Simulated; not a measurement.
# SnO2: a line through an energy map

One line of a two-coordinate grid on SnO2 (R-3m, No. 166; 6 atoms in the cell): amplitude of mode 5 (172 cm⁻¹) is varied, at amplitude of mode 1 (44i cm⁻¹) = −0.345 Å.

Method: DFT LDA+D3(BJ), scalar-relativistic, plane waves, PAW.

7 further runs of the same task are left out: 7 set aside as unsound or not needed. Runs told in other sessions of the task aren't counted.

## (1) The starting structure

The structure is trigonal, space group R-3m (No. 166). The conventional cell has a = 3.216 Å, b = 3.216 Å, c = 11.515 Å, α = 90.00°, β = 90.00°, γ = 120.00°. Sn (site symmetry -3m) has 6 O at 2.08 Å in its first shell of neighbours. O (site symmetry 3m) is surrounded by 3 Sn at 2.08 Å.

Structure file:

```
CELL_PARAMETERS angstrom
1.60794 0.92835 3.83848
-1.60794 0.92835 3.83848
0.00000 -1.85669 3.83848
ATOMIC_POSITIONS crystal
Sn 0.50000 0.50000 0.50000
O 0.24827 0.24827 0.24827
O 0.75173 0.75173 0.75173
```

It goes back to an entry of the Materials Project, which need not be the stable form.

This cell was relaxed beforehand with the same method: volume 11.46 Å³/atom, gap on the mesh 1.42 eV.

## (2) What is varied

The energy is mapped over two normal modes frozen in (zone-centre modes of the cell shown, which folds in the wave vector (0, 1/2, 1/2) of the primitive cell).

- amplitude of mode 1 (44i cm⁻¹), largest displacement: 11 values from −0.431 to 0.431 Å
- amplitude of mode 5 (172 cm⁻¹), largest displacement: 11 values from −0.181 to 0.181 Å

Nothing else is relaxed (the cell and all other modes fixed). Energies count from the relaxed high-symmetry cell. Points are written as (first, second).

The modes come from a phonon run on the reference cell, made beforehand.

The patterns, per unit of each coordinate (Å):

| atom | x1 | y1 | z1 | x2 | y2 | z2 |
| --- | --- | --- | --- | --- | --- | --- |
| Sn1 | 0.033 | 0.019 | 0.999 | -0.500 | 0.866 | 0.000 |
| Sn2 | -0.033 | -0.019 | -0.999 | 0.500 | -0.866 | 0.000 |
| O3 | 0.563 | 0.325 | -0.486 | 0.233 | -0.404 | 0.000 |
| O4 | -0.563 | -0.325 | 0.486 | -0.233 | 0.404 | 0.000 |
| O5 | 0.563 | 0.325 | -0.486 | 0.233 | -0.404 | 0.000 |
| O6 | -0.563 | -0.325 | 0.486 | -0.233 | 0.404 | 0.000 |

## (3) Point (−0.345 Å, −0.181 Å)

The input, input.yaml:

```yaml
crystal:
  lattice:
    - [-1.6079433576, 2.7850395911, 0.0]
    - [1.6079433576, 0.9283465304, 3.8384761035]
    - [3.2158867152, 1.8566930607, -3.8384761035]
  atoms:
    - { symbol: Sn, position: [-0.0562830771, 0.9378180154, 0.5275811322] }
    - { symbol: Sn, position: [0.5562830771, 0.5621819846, -0.0275811322] }
    - { symbol: O, position: [0.0262572939, 0.4853660081, 0.696944777] }
    - { symbol: O, position: [0.4737427061, 1.0076972615, 0.3065235882] }
    - { symbol: O, position: [0.0262572939, 0.4923027385, 0.1934764118] }
    - { symbol: O, position: [0.4737427061, 0.0146339919, 0.803055223] }
basis:
  ecutwfc: 520.0
kpoints:
  mp_grid: { grid: [8, 8, 6] }
hamiltonian:
  xc: lda
  pseudopotentials: { kind: paw, paw: { folder: soft_1 } }
  dispersion: d3bj
scf:
  occupations: { method: gaussian, width: 0.05 }
output:
  forces: true
  stress: true
  eigenvalues: true
```

The run is started by

```console
$ dft run input.yaml --threads 2 --pin off --max-ram 4096MiB --backend cpu --events-out ev --progress --plain --runs-dir out
```

The log of the run, shortened:

```text
Warning: <dir> the record states the generating functional pbe (its physics header spells it `PBE`), which answers neither for hamiltonian.xc's functional nor for the lda family's — results may be inconsistent (PPs are generated against a specific XC)
[...]
Warning: the engine holds no damping parameters fitted to this dispersion correction and functional, so the run takes those fitted to pbe (hamiltonian.dispersion, under Limitations)
Warning: RAYON_NUM_THREADS=2 ignored (pool sized by the plan → 2); use --threads N
[...]
Pseudopotentials: kind: paw
Pseudopotential: Sn, paw, valence charge 14, recommended cutoff 420 eV (normal), <dir>
Pseudopotential: O, paw, valence charge 6, recommended cutoff 420 eV (normal), <dir>
Functional definition: SPW92
[...]
Crystal: 6 atoms, lattice volume = 68.758 Å³
Basis set: ecut = 520 eV, 1835 PW (Γ)
Bands: 32, of which v1, the nominal top of the filled ones, is band 26 counted from 1 (25 counted from 0)
Symmetry: 2 space group operations
Space group: P-1 (ITA 2), of the structure as read, at distance tolerance 4.1e-5 Å
k-points: 196 of 384
[...]
SCF iter   1: F=—  HF=-13980.941752 eV  |F-HF|=—  |Δ(HF+E_count)|=         —  Δρ=6.18e-2  dr2=2.04e0  ethr=3.10e-3  ⟨swp⟩=6.7  Hψ=29504  notcnv=0  defer=2
[...]
SCF iter   8: F=-13980.331890 eV  HF=-13980.331890 eV  |F-HF|=8.91e-10  |Δ(HF+E_count)|=   5.52e-9  Δρ=2.47e-6  dr2=5.21e-9  ethr=1.92e-10  ⟨swp⟩=10.2  Hψ=28052  notcnv=0
[...]
SCF converged after 8 iterations
Free energy (F): -13980.331890 eV
[...]
E sigma→0 (E₀):  -13980.331890 eV
Fermi energy:    10.510698 eV
[...]
--- Forces (eV/Å), atoms counted from 1 ---
  atom   1  Sn    -1.56271126     1.65010336     0.01379125
  atom   2  Sn     1.56271126    -1.65010336    -0.01379125
  atom   3  O      0.31762250    -0.19833073    -0.13876946
  atom   4  O     -0.34681897    -0.08060900    -0.25795946
  atom   5  O      0.34681897     0.08060900     0.25795946
  atom   6  O     -0.31762250     0.19833073     0.13876946
[...]
--- Stress (GPa, compression-positive) ---
       -3.428355       2.169034      -3.168100
        2.169034      -1.212309      -2.561619
       -3.168100      -2.561617      -9.302231
  P = ⅓ Tr σ = -4.6476 GPa (-46.476 kbar)
--- Band table (eV; the first three rows and the last of 196) ---
[...]
```

Run time: 31 s. Hardware: 2 threads of Arm Neoverse N1, shared host; peak memory 0.62 GiB.

Energy on the map's scale: 0.433 eV.

## (4) Grid point (−0.345 Å, −0.145 Å)

The input, input.yaml:

```yaml
crystal:
  lattice:
    - [-1.6079433576, 2.7850395911, 0.0]
    - [1.6079433576, 0.9283465304, 3.8384761035]
    - [3.2158867152, 1.8566930607, -3.8384761035]
  atoms:
    - { symbol: Sn, position: [-0.0450264617, 0.9378180154, 0.5275811322] }
    - { symbol: Sn, position: [0.5450264617, 0.5621819846, -0.0275811322] }
    - { symbol: O, position: [0.0210058351, 0.4853660081, 0.696944777] }
    - { symbol: O, position: [0.4789941649, 1.0076972615, 0.3065235882] }
    - { symbol: O, position: [0.0210058351, 0.4923027385, 0.1934764118] }
    - { symbol: O, position: [0.4789941649, 0.0146339919, 0.803055223] }
basis:
  ecutwfc: 520.0
kpoints:
  mp_grid: { grid: [8, 8, 6] }
hamiltonian:
  xc: lda
  pseudopotentials: { kind: paw, paw: { folder: soft_1 } }
  dispersion: d3bj
scf:
  occupations: { method: gaussian, width: 0.05 }
output:
  forces: true
  stress: true
  eigenvalues: true
```

The run is started by

```console
$ dft run input.yaml --threads 2 --pin off --max-ram 4096MiB --backend cpu --events-out ev --progress --plain --runs-dir out
```

The log of the run, shortened:

```text
[...]
SCF converged after 8 iterations
Free energy (F): -13980.489408 eV
[...]
E sigma→0 (E₀):  -13980.489408 eV
Fermi energy:    10.513799 eV
[...]
--- Forces (eV/Å), atoms counted from 1 ---
  atom   1  Sn    -1.33693567     1.27332713     0.05054830
  atom   2  Sn     1.33693567    -1.27332713    -0.05054830
  atom   3  O      0.34393962    -0.11116398    -0.16413942
  atom   4  O     -0.28508309    -0.06291105    -0.33317472
  atom   5  O      0.28508309     0.06291105     0.33317472
  atom   6  O     -0.34393962     0.11116398     0.16413942
[...]
--- Stress (GPa, compression-positive) ---
       -3.705775       1.652971      -2.823954
        1.652971      -1.827008      -2.192942
       -2.823954      -2.192940     -10.045943
  P = ⅓ Tr σ = -5.1929 GPa (-51.929 kbar)
--- Band table (eV; the first three rows and the last of 196) ---
[...]
```

Wall time 31 s (2 threads of Arm Neoverse N1, shared host); peak memory 0.62 GiB.

On the map this point reads 0.275 eV.

## (5) Point (−0.345 Å, −0.109 Å)

The input, input.yaml:

```yaml
crystal:
  lattice:
    - [-1.6079433576, 2.7850395911, 0.0]
    - [1.6079433576, 0.9283465304, 3.8384761035]
    - [3.2158867152, 1.8566930607, -3.8384761035]
  atoms:
    - { symbol: Sn, position: [-0.0337698463, 0.9378180154, 0.5275811322] }
    - { symbol: Sn, position: [0.5337698463, 0.5621819846, -0.0275811322] }
    - { symbol: O, position: [0.0157543764, 0.4853660081, 0.696944777] }
    - { symbol: O, position: [0.4842456236, 1.0076972615, 0.3065235882] }
    - { symbol: O, position: [0.0157543764, 0.4923027385, 0.1934764118] }
    - { symbol: O, position: [0.4842456236, 0.0146339919, 0.803055223] }
basis:
  ecutwfc: 520.0
kpoints:
  mp_grid: { grid: [8, 8, 6] }
hamiltonian:
  xc: lda
  pseudopotentials: { kind: paw, paw: { folder: soft_1 } }
  dispersion: d3bj
scf:
  occupations: { method: gaussian, width: 0.05 }
output:
  forces: true
  stress: true
  eigenvalues: true
  write_density: true
  write_potential: true
  elf: true
  volumetric_format: npy
```

The run is started by

```console
$ dft run input.yaml --threads 2 --pin off --max-ram 4096MiB --backend cpu --events-out ev --progress --plain --runs-dir out
```

The log of the run, shortened:

```text
Warning: <dir> the record states the generating functional pbe (its physics header spells it `PBE`), which answers neither for hamiltonian.xc's functional nor for the lda family's — results may be inconsistent (PPs are generated against a specific XC)
[...]
Warning: the engine holds no damping parameters fitted to this dispersion correction and functional, so the run takes those fitted to pbe (hamiltonian.dispersion, under Limitations)
Warning: RAYON_NUM_THREADS=2 ignored (pool sized by the plan → 2); use --threads N
[...]
[... 4 set-up lines as earlier in the session ...]
[...]
Crystal: 6 atoms, lattice volume = 68.758 Å³
Basis set: ecut = 520 eV, 1835 PW (Γ)
Bands: 32, of which v1, the nominal top of the filled ones, is band 26 counted from 1 (25 counted from 0)
[... 2 set-up lines as earlier in the session ...]
k-points: 196 of 384
[...]
SCF iter   1: F=—  HF=-13981.217657 eV  |F-HF|=—  |Δ(HF+E_count)|=         —  Δρ=6.18e-2  dr2=2.04e0  ethr=3.10e-3  ⟨swp⟩=6.7  Hψ=29402  notcnv=0  defer=4
[...]
SCF iter   8: F=-13980.612312 eV  HF=-13980.612312 eV  |F-HF|=1.41e-9  |Δ(HF+E_count)|=   2.70e-9  Δρ=2.55e-6  dr2=5.55e-9  ethr=1.92e-10  ⟨swp⟩=15.8  Hψ=50274  notcnv=0
[...]
SCF converged after 8 iterations
Free energy (F): -13980.612312 eV
[...]
E sigma→0 (E₀):  -13980.612312 eV
Fermi energy:    10.515907 eV
[...]
--- Forces (eV/Å), atoms counted from 1 ---
  atom   1  Sn    -1.11109225     0.89423176     0.07900332
  atom   2  Sn     1.11109225    -0.89423176    -0.07900332
  atom   3  O      0.35675745    -0.02881014    -0.18345781
  atom   4  O     -0.23249261    -0.05457427    -0.39132283
  atom   5  O      0.23249261     0.05457427     0.39132283
  atom   6  O     -0.35675745     0.02881014     0.18345781
[...]
--- Stress (GPa, compression-positive) ---
       -3.836579       1.207014      -2.559194
        1.207014      -2.384277      -1.885567
       -2.559194      -1.885565     -10.620252
  P = ⅓ Tr σ = -5.6137 GPa (-56.137 kbar)
--- Band table (eV; the first three rows and the last of 196) ---
[...]
```

It took 40 s on 2 threads of Arm Neoverse N1, shared host; peak memory 0.61 GiB.

Density in a lattice plane of the grid's cell (edges 3.22 and 5.34 Å, at 0.008 of the third edge), which holds O.

Ten even steps from ' ' (0.02 e/Å³) to '@' (9.32 e/Å³):
```
                            
          ..::::::..        
        ..--++**==::        
        ..==##%%**::..      
        ..--++**==::        
          ..::::::..        
--::..                ..::--
##++::                ::++##
@@##--..              --**@@
%%++::                ::++##
==::..                ..::--
..        ..::--::..      ..
        ..--++**==::..      
        ..==##%%**::..      
        ..::++++==..        
          ..::::..          
                            
                            
                            
                            
```
Columns run along the first of these edges and rows up along the second, over one cell in 14 and 20 even steps from the bottom left corner. Atoms in the plane (fractional): O at (0.48, 0.31), O at (0.48, 0.80).

ELF in the same plane.

Values, 12 rows by 8 columns:
```
0.02 0.13 0.57 0.81 0.83 0.77 0.46 0.08
0.06 0.27 0.75 0.73 0.52 0.77 0.65 0.18
0.16 0.23 0.72 0.76 0.58 0.78 0.56 0.19
0.15 0.21 0.32 0.70 0.75 0.60 0.25 0.18
0.01 0.10 0.19 0.17 0.17 0.18 0.17 0.03
0.02 0.11 0.20 0.28 0.32 0.25 0.18 0.04
0.18 0.21 0.44 0.76 0.76 0.71 0.31 0.19
0.14 0.25 0.75 0.70 0.41 0.75 0.62 0.19
0.05 0.24 0.72 0.77 0.65 0.78 0.61 0.15
0.02 0.09 0.44 0.71 0.76 0.66 0.34 0.06
0.01 0.02 0.06 0.12 0.14 0.11 0.05 0.02
0.01 0.02 0.10 0.24 0.30 0.21 0.08 0.02
```
Columns run along the first of these edges and rows up along the second, over one cell in 8 and 12 even steps from the bottom left corner. Atoms in the plane (fractional): O at (0.48, 0.31), O at (0.48, 0.80).

Both are smooth fields of the valence electrons: close to the nuclei they are not physical.

The highest ELF values outside the cores: 0.88 in the shell around O, 0.6 Å from O; 0.85 beside O, off the lines to its neighbours, 0.6 Å from O.

On the map this point reads 0.152 eV.

(Continued in part 2 of 2.)
